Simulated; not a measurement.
BIr:

```
Ir B
1.0
     3.04211    0.00000    0.00000
    -1.52105    2.63454    0.00000
     0.00000    0.00000    2.70297
Ir B
1 1
Direct
  0.66667 0.33333 0.00000
  0.00000 0.00000 0.50000
```

The cell comes from a database or a generator and needn't be the stable form of this composition.

```yaml
Program: an electronic-structure code
Task: relaxation of cell and atoms
Functional: PBEsol
Potentials_or_basis: built-in PAW
Cutoff: "420 eV (not typed: the program's choice for these potentials)"
k_mesh: 10 × 10 × 10
Occupations: fermi-dirac, width 0.05 eV
Spin: no spin polarisation
Hubbard_terms: Ir d U = 2 eV
```

At the start: volume 10.83 Å³/atom.

How do energy, volume and symmetry change on relaxing?

It ends after 5 steps and the volume is 10.63 Å³/atom (-1.9 %); space group P-6m2 (No. 187, to 0.05 Å).

The path:
```csv
step,energy change (eV),largest force (eV/Å),volume (Å³)
1,0.0000,0.0000,21.66
2,-0.0062,0.0000,21.10
3,-0.0085,0.0000,21.26
4,-0.0085,0.0000,21.26
5,-0.0081,0.0000,21.26
```

Final structure:
```
Ir B
1.0
     3.01342    0.00000    0.00000
    -1.50671    2.60970    0.00000
     0.00000    0.00000    2.70324
Ir B
1 1
Direct
  0.66667 0.33333 0.00000
  0.00000 0.00000 0.50000
```

Caveat: the plane-wave basis is chosen anew once the cell has moved, so the energies of steps on either side of that aren't comparable; U without spin polarisation on a metal has little footing; the PAW data sets come from PBE, with cores solved anew for the run's functional, which leaves a small shift of forces and pressure; the U is typed as a test and isn't derived for this compound.

Cost: the PBEsol+U cell relaxation behind this (2 atoms in its input) needed 10 s of wall time on 2 threads of Arm Neoverse V2, with a peak memory of 0.32 GiB. The command was `dft run input.yaml --threads 2 --pin off --max-ram 5632MiB --backend cpu --events-out ev --progress --plain --runs-dir out`. The host was shared, so the time is rough. The program was a development build.
